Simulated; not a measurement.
**C2H5FGeSi: single points with varied inputs**

How do the results and run time of C2H5FGeSi respond when the settings are drawn wide?

The runs use an electronic-structure code, Gaussian basis; the settings change from run to run.

**1. The relaxed structure**

An earlier PBE0-D4 in a triple-zeta def2 set relaxation fixed the geometry.

SMILES `F[SiH2]C#[C][GeH3]`, 10 atoms, charge 0, spin multiplicity 1.

Atoms are counted from 1 here; the program's logs count them from 0.

Bond lengths: F1–Si2 1.596 Å, Si2–C3 1.816 Å, Si2–H6 1.479 Å, Si2–H7 1.479 Å, C3–C4 1.214 Å, C4–Ge5 1.905 Å, Ge5–H8 1.532 Å, Ge5–H9 1.532 Å, Ge5–H10 1.532 Å. Angles: F1–Si2–C3 109.3°, F1–Si2–H6 108.1°, F1–Si2–H7 108.1°, C3–Si2–H6 109.9°, C3–Si2–H7 109.9°, H6–Si2–H7 111.6°, Si2–C3–C4 178.7°, C3–C4–Ge5 179.6°, C4–Ge5–H8 108.2°, C4–Ge5–H9 108.3°, C4–Ge5–H10 108.4°, H8–Ge5–H9 110.6°, H8–Ge5–H10 110.6°, H9–Ge5–H10 110.7°.

Coordinates:

```
atom    x (Å)    y (Å)    z (Å)
  F1  -1.2400   2.2732  -2.0998
 Si2  -0.1773   1.0853  -2.1846
  C3  -0.0446   0.2819  -0.5613
  C4   0.0635  -0.2726   0.5127
 Ge5   0.2221  -1.1348   2.2040
  H6  -0.6561   0.1118  -3.1898
  H7   1.1287   1.6643  -2.5674
  H8   0.7835  -2.5415   1.9723
  H9  -1.1703  -1.2066   2.8383
 H10   1.1735  -0.3121   3.0787
```

**2. wB97/def2-SVPD**

Set apart from the defaults: density fitting with def2-universal-jkfit, high accuracy.

in.yaml reads:

```yaml
crystal:
  periodic: [false, false, false]
  atoms:
    - {symbol: F, position_ang: [-1.240040, 2.273155, -2.099778]}
    - {symbol: Si, position_ang: [-0.177285, 1.085324, -2.184637]}
    - {symbol: C, position_ang: [-0.044579, 0.281928, -0.561336]}
    - {symbol: C, position_ang: [0.063488, -0.272604, 0.512684]}
    - {symbol: Ge, position_ang: [0.222120, -1.134777, 2.203988]}
    - {symbol: H, position_ang: [-0.656100, 0.111810, -3.189825]}
    - {symbol: H, position_ang: [1.128744, 1.664279, -2.567394]}
    - {symbol: H, position_ang: [0.783519, -2.541475, 1.972325]}
    - {symbol: H, position_ang: [-1.170260, -1.206623, 2.838317]}
    - {symbol: H, position_ang: [1.173494, -0.312116, 3.078656]}
basis:
  gaussian: {orbitals: def2-SVPD, fitting: {mean_field: def2-universal-jkfit}}
hamiltonian: {xc: {name: wB97}}
accuracy: high
```

On the command line:

```sh
dft run in.yaml --threads 2 --pin off --events-out ev --progress --plain --max-ram 32768MiB --backend cpu
```

What it wrote:

```text
Functional definition: wB97
  name "wB97"
  cite "Chai & Head-Gordon, J. Chem. Phys. 128, 084106 (2008) doi:10.1063/1.2834918"
  cite "Becke, J. Chem. Phys. 107, 8554 (1997) doi:10.1063/1.475007"
  parameter omega = 0.4/bohr
  parameter cx1 = 1.13116
  parameter cx2 = -2.74915
  parameter cx3 = 12.0900
  parameter cx4 = -5.71642
  parameter css1 = -2.55352
  parameter css2 = 11.8926
  parameter css3 = -26.9452
  parameter css4 = 17.0927
  parameter cos1 = 3.99051
  parameter cos2 = -17.0066
  parameter cos3 = 1.07292
  parameter cos4 = 8.88211
  # The coefficients of nought are those of the uniform gas.
  exchange = spin_sum(e_x_unif_sr(omega)*poly(b97_u_x, 1, cx1, cx2, cx3, cx4)) + exact_x_lr(omega)
  correlation = spin_sum(e_c_pw_same_spin*poly(b97_u_same, 1, css1, css2, css3, css4))
      + integral(e_c_pw_opposite_spin*poly(b97_u_opposite, 1, cos1, cos2, cos3, cos4))
711 factors; integrals over basis functions are off by at most 3.5e-1 eV
711 factors; integrals over basis functions are off by at most 1.7e-3 eV
mean field evaluation 1: about -69254.5451 eV, gradient 4.2e1 eV
mean field evaluation 2: about -69255.7065 eV, gradient 3.9e1 eV
mean field evaluation 4: about -69257.9818 eV, gradient 1.7e0 eV
mean field evaluation 8: about -69257.9965 eV, gradient 5.1e-2 eV
mean field evaluation 16: about -69257.9965 eV, gradient 3.7e-6 eV
mean field -69257.99646155 eV, -2545.1844252058 hartree, gradient 3.7e-8 eV, S^2 0.000000; 0 other end points of the search recorded, 0 dependent functions left out
reference -69257.99645998 eV, -2545.1844251483 hartree; 36, 36 occupied and 129, 129 virtual orbitals, 711 factors
Total energy: -69257.99645998 eV, -2545.1844251483 hartree
```

It took 28 s on 2 threads, shared host; peak memory 0.71 GiB.

**3. B3LYP/def2-SVP**

in.yaml: that of step 2 with these lines changed.

```diff
@@ -14,4 +14,3 @@
 basis:
-  gaussian: {orbitals: def2-SVPD, fitting: {mean_field: def2-universal-jkfit}}
-hamiltonian: {xc: {name: wB97}}
-accuracy: high
+  gaussian: {orbitals: def2-SVP}
+hamiltonian: {xc: {name: B3LYP}}
```

Same command.

What it wrote, shortened:

```text
Functional definition: B3LYP
  name "B3LYP"
  cite "Stephens, Devlin, Chabalowski & Frisch, J. Phys. Chem. 98, 11623 (1994) doi:10.1021/j100096a001"
  cite "Becke, Phys. Rev. A 38, 3098 (1988) doi:10.1103/PhysRevA.38.3098"
  cite "Lee, Yang & Parr, Phys. Rev. B 37, 785 (1988) doi:10.1103/PhysRevB.37.785"
  cite "Vosko, Wilk & Nusair, Can. J. Phys. 58, 1200 (1980) doi:10.1139/p80-159"
[...]
1157 factors; integrals over basis functions are off by at most 1.2e-3 eV
[...]
mean field -69256.46482596 eV, -2545.1281386359 hartree, gradient 3.6e-5 eV, S^2 0.000000; 0 other end points of the search recorded, 0 dependent functions left out
reference -69256.46513849 eV, -2545.1281501213 hartree; 36, 36 occupied and 81, 81 virtual orbitals, 1157 factors
Total energy: -69256.46513849 eV, -2545.1281501213 hartree
```

It took 7 s on 2 threads, shared host; peak memory 0.28 GiB.

**4. wB97X-V/def2-SVPD**

This run has charge +1, multiplicity 2.

in.yaml: that of step 3 with these lines changed.

```diff
@@ -14,3 +14,6 @@
 basis:
-  gaussian: {orbitals: def2-SVP}
-hamiltonian: {xc: {name: B3LYP}}
+  gaussian: {orbitals: def2-SVPD}
+total_charge: 1
+magnetization: {spin_polarized: true, initial_magnetization: 1}
+hamiltonian: {xc: {name: wB97X-V}}
+output: {forces: true}
```

Launched as before.

What it wrote, shortened:

```text
Functional definition: wB97X-V
  name "wB97X-V"
  cite "Mardirossian & Head-Gordon, Phys. Chem. Chem. Phys. 16, 9904 (2014) doi:10.1039/C3CP54374A"
  cite "Becke, J. Chem. Phys. 107, 8554 (1997) doi:10.1063/1.475007"
  cite "Vydrov & Van Voorhis, J. Chem. Phys. 133, 244103 (2010) doi:10.1063/1.3521275"
[...]
      + integral(e_c_pw_opposite_spin*poly(b97_u_opposite, cos0, cos1)) + vv10(b, c)
1623 factors; integrals over basis functions are off by at most 1.1e-3 eV
556 factors; integrals over basis functions are off by at most 1.1e-5 eV
[...]
mean field -69236.53780445 eV, -2544.3958341026 hartree, gradient 8.8e-6 eV, S^2 0.754733; 2 other end points of the search recorded, 0 dependent functions left out
[...]
reference -69236.53780175 eV, -2544.3958340033 hartree; 36, 35 occupied and 129, 130 virtual orbitals, 1623 factors
Total energy: -69236.53780175 eV, -2544.3958340033 hartree
Atom 0 at    -1.240040     2.273155    -2.099778 Å, force    -0.569944     0.516422     0.347648 eV/Å
Atom 1 at    -0.177285     1.085324    -2.184637 Å, force     0.153870     0.594115    -1.931884 eV/Å
Atom 2 at    -0.044579     0.281928    -0.561336 Å, force    -0.302085     1.699509    -3.350984 eV/Å
Atom 3 at     0.063488    -0.272604     0.512684 Å, force     0.410529    -1.823180     3.723343 eV/Å
Atom 4 at     0.222120    -1.134777     2.203988 Å, force    -0.001412    -1.174819     1.464248 eV/Å
Atom 5 at    -0.656100     0.111810    -3.189825 Å, force    -0.007435    -0.384529     0.197522 eV/Å
Atom 6 at     1.128744     1.664279    -2.567394 Å, force     0.283851    -0.131662     0.299407 eV/Å
Atom 7 at     0.783519    -2.541475     1.972325 Å, force     0.016835     0.220226    -0.236983 eV/Å
Atom 8 at    -1.170260    -1.206623     2.838317 Å, force     0.002755     0.234060    -0.243100 eV/Å
Atom 9 at     1.173494    -0.312116     3.078656 Å, force     0.013036     0.249858    -0.269217 eV/Å
Dipole moment:     0.333268    -0.282042    -0.145656 e Å
```

Wall time 100 s (2 threads, shared host); peak memory 1.1 GiB.

Largest force 4.166 eV/Å, ⟨S²⟩ 0.755.

**5. RPA/def2-TZVPP**

Set apart from the defaults: charge -1, multiplicity 2, a grid of angular degree 23.

in.yaml: that of step 4 with these lines changed.

```diff
@@ -14,6 +14,6 @@
 basis:
-  gaussian: {orbitals: def2-SVPD}
-total_charge: 1
+  gaussian: {orbitals: def2-TZVPP, final_grid: {core_spheres: 8, valence_spheres: 7, degree: 23}}
+total_charge: -1
 magnetization: {spin_polarized: true, initial_magnetization: 1}
-hamiltonian: {xc: {name: wB97X-V}}
-output: {forces: true}
+hamiltonian: {xc: {name: HF}}
+correlation: {method: rpa}
```

The command is unchanged.

What it wrote:

```text
Functional definition: HF
  name "HF"
  cite "Fock, Z. Phys. 61, 126 (1930) doi:10.1007/BF01340294"
  parent pbe
  exchange = exact_x
  correlation = 0
1540 factors; integrals over basis functions are off by at most 9.2e-4 eV
mean field evaluation 1: about -69179.9216 eV, gradient 2.2e1 eV
mean field evaluation 2: about -69179.9341 eV, gradient 2.2e1 eV
mean field evaluation 4: about -69182.9387 eV, gradient 3.3e0 eV
mean field evaluation 8: about -69183.0245 eV, gradient 2.6e-1 eV
mean field evaluation 16: about -69182.9035 eV, gradient 8.6e-1 eV
mean field evaluation 32: about -69182.6393 eV, gradient 5.0e0 eV
mean field -69183.03069246 eV, -2542.4294840055 hartree, gradient 2.4e-6 eV, S^2 0.782672; 7 other end points of the search recorded, 0 dependent functions left out
17 core orbitals not correlated: weight in the atoms' cores, before any rotation towards them, 1.000 or more for the frozen orbitals, at most 0.000 for the correlated occupied ones
reference -69183.03069246 eV, -2542.4294840055 hartree; 20, 19 occupied and 216, 217 virtual orbitals, 1540 factors
Total energy: -69213.07692846 eV, -2543.5336628125 hartree
```

Wall time 84 s (2 threads, shared host); peak memory 0.8 GiB.

⟨S²⟩ 0.783.

**6. B3LYP5/cc-pVTZ-DK**

Options: atoms shaken by 0.15 Å, density fitting with cc-pVTZ-jkfit, finite nuclei, high accuracy, the search for lower states set to light.

in.yaml reads:

```yaml
crystal:
  periodic: [false, false, false]
  atoms:
    - {symbol: F, position_ang: [-1.401897, 2.094769, -1.959371]}
    - {symbol: Si, position_ang: [-0.261239, 1.122677, -1.913351]}
    - {symbol: C, position_ang: [0.143357, 0.192547, -0.423860]}
    - {symbol: C, position_ang: [0.124682, -0.270728, 0.531464]}
    - {symbol: Ge, position_ang: [0.149041, -0.918481, 2.237372]}
    - {symbol: H, position_ang: [-0.502019, 0.123542, -3.067633]}
    - {symbol: H, position_ang: [0.976833, 1.821677, -2.430691]}
    - {symbol: H, position_ang: [0.911836, -2.579524, 2.150827]}
    - {symbol: H, position_ang: [-1.293537, -1.090163, 2.897558]}
    - {symbol: H, position_ang: [0.949024, -0.155178, 3.121950]}
basis:
  gaussian: {orbitals: cc-pVTZ-DK, fitting: {mean_field: cc-pVTZ-jkfit}, nuclear_model: gaussian}
hamiltonian: {xc: {name: B3LYP5}}
accuracy: high
scf: {lower_state_search: light}
output: {forces: true}
```

Same command.

What it wrote, shortened:

```text
Functional definition: B3LYP5
  name "B3LYP5"
  cite "Stephens, Devlin, Chabalowski & Frisch, J. Phys. Chem. 98, 11623 (1994) doi:10.1021/j100096a001"
  cite "Becke, Phys. Rev. A 38, 3098 (1988) doi:10.1103/PhysRevA.38.3098"
  cite "Lee, Yang & Parr, Phys. Rev. B 37, 785 (1988) doi:10.1103/PhysRevB.37.785"
  cite "Vosko, Wilk & Nusair, Can. J. Phys. 58, 1200 (1980) doi:10.1139/p80-159"
[...]
715 factors; integrals over basis functions are off by at most 8.3e-1 eV
[...]
mean field -69874.89570713 eV, -2567.8550543315 hartree, gradient 7.9e-8 eV, S^2 0.000000; 0 other end points of the search recorded, 0 dependent functions left out
[...]
reference -69874.89575785 eV, -2567.8550561955 hartree; 36, 36 occupied and 201, 201 virtual orbitals, 715 factors
Total energy: -69874.89575785 eV, -2567.8550561955 hartree
Relativity: scalar
Atom 0 at    -1.401897     2.094769    -1.959371 Å, force    -3.728633     3.005508     0.681248 eV/Å
Atom 1 at    -0.261239     1.122677    -1.913351 Å, force     4.841921    -3.594194    -3.001970 eV/Å
Atom 2 at     0.143357     0.192547    -0.423860 Å, force    -0.601107    10.508468   -20.441771 eV/Å
Atom 3 at     0.124682    -0.270728     0.531464 Å, force    -0.154959    -9.540955    19.768462 eV/Å
Atom 4 at     0.149041    -0.918481     2.237372 Å, force    -0.912521    -4.688582     0.671498 eV/Å
Atom 5 at    -0.502019     0.123542    -3.067633 Å, force    -0.122882     0.399759     0.922207 eV/Å
Atom 6 at     0.976833     1.821677    -2.430691 Å, force    -0.389892     0.036341     0.564186 eV/Å
Atom 7 at     0.911836    -2.579524     2.150827 Å, force    -1.154393     2.380144     0.141411 eV/Å
Atom 8 at    -1.293537    -1.090163     2.897558 Å, force     0.841797     0.114188    -0.634801 eV/Å
Atom 9 at     0.949024    -0.155178     3.121950 Å, force     1.380669     1.379322     1.329530 eV/Å
Dipole moment:     0.001836     0.054078     0.277447 e Å
```

Wall time 16 s (2 threads, shared host); peak memory 0.49 GiB.

Largest force 22.993 eV/Å, dipole 1.36 D.

[end of part 1 of 2]
